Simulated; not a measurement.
# ThRh3, space group Pm-3m: a scan of one input key

Program: the DFT code, driven from Python.

At the Python prompt:
```pycon
>>> import dft as az
>>> from tabulate import tabulate
>>> XC = 'pbesol'
>>> ECUT = 470
>>> SMEARING = 'cold'
>>> SMEARING_WIDTH = 0.15
>>> lattice = az.Lattice.of(
...     (4.139, 0.0, 0.0),
...     (0.0, 4.139, 0.0),
...     (0.0, 0.0, 4.139),
... )
>>> sites = [
...     ('Th', (0.0, 0.0, 0.0)),
...     ('Rh', (0.0, 0.5, 0.5)),
...     ('Rh', (0.5, 0.0, 0.5)),
...     ('Rh', (0.5, 0.5, 0.0)),
... ]
>>> thrh3 = az.Crystal(lattice=lattice)
>>> for symbol, position in sites:
...     thrh3 = thrh3.atom(symbol, position)
...
>>> [site.symbol for site in thrh3.resolved().sites]
['Th', 'Rh', 'Rh', 'Rh']
>>> calculation = (
...     thrh3.calculation()
...     .kpoints(6)
...     .functional(XC)
...     .basis(ECUT)
...     .occupations(SMEARING, width=SMEARING_WIDTH)
...     .band_table()
... )
>>> typed = calculation.input()
>>> rows = []
>>> for value in [1, 2, 3]:
...     edited = typed.set(az.key.basis.xc_grid, value)
...     report = az.Session.from_dict(edited).plan().execute().report
...     rows.append((value, report['free_energy_ev'], report['n_iterations'], len(report['eigenvalues_ev'][0]) if 'eigenvalues_ev' in report else 0))
...
>>> print(tabulate(rows, headers=['xc grid', 'F eV', 'iterations', 'bands listed'], floatfmt='.4f', tablefmt='pipe'))
|   xc grid |        F eV |   iterations |   bands listed |
|----------:|------------:|-------------:|---------------:|
|         1 | -32074.9356 |            6 |             38 |
|         2 | -32074.9356 |            6 |             38 |
|         3 | -32074.9356 |            6 |             38 |
```

Total energies depend on the potentials; only differences at equal settings carry meaning. A total without «per atom» is that of the cell as typed. No spin polarisation was allowed. The mesh is modest for a metal, so energies can be off by several to tens of meV an atom and pressures by half a GPa or more; differences at equal mesh fare better. Spin-orbit coupling, which matters for elements this heavy, is left out. The starting cell is as deposited in a crystallographic database; the results hold for this polymorph, which needn't be the stable one. The whole script took 9.1 s on 1 thread of Arm Neoverse V1, with other jobs on the host, peak memory 0.46 GiB.
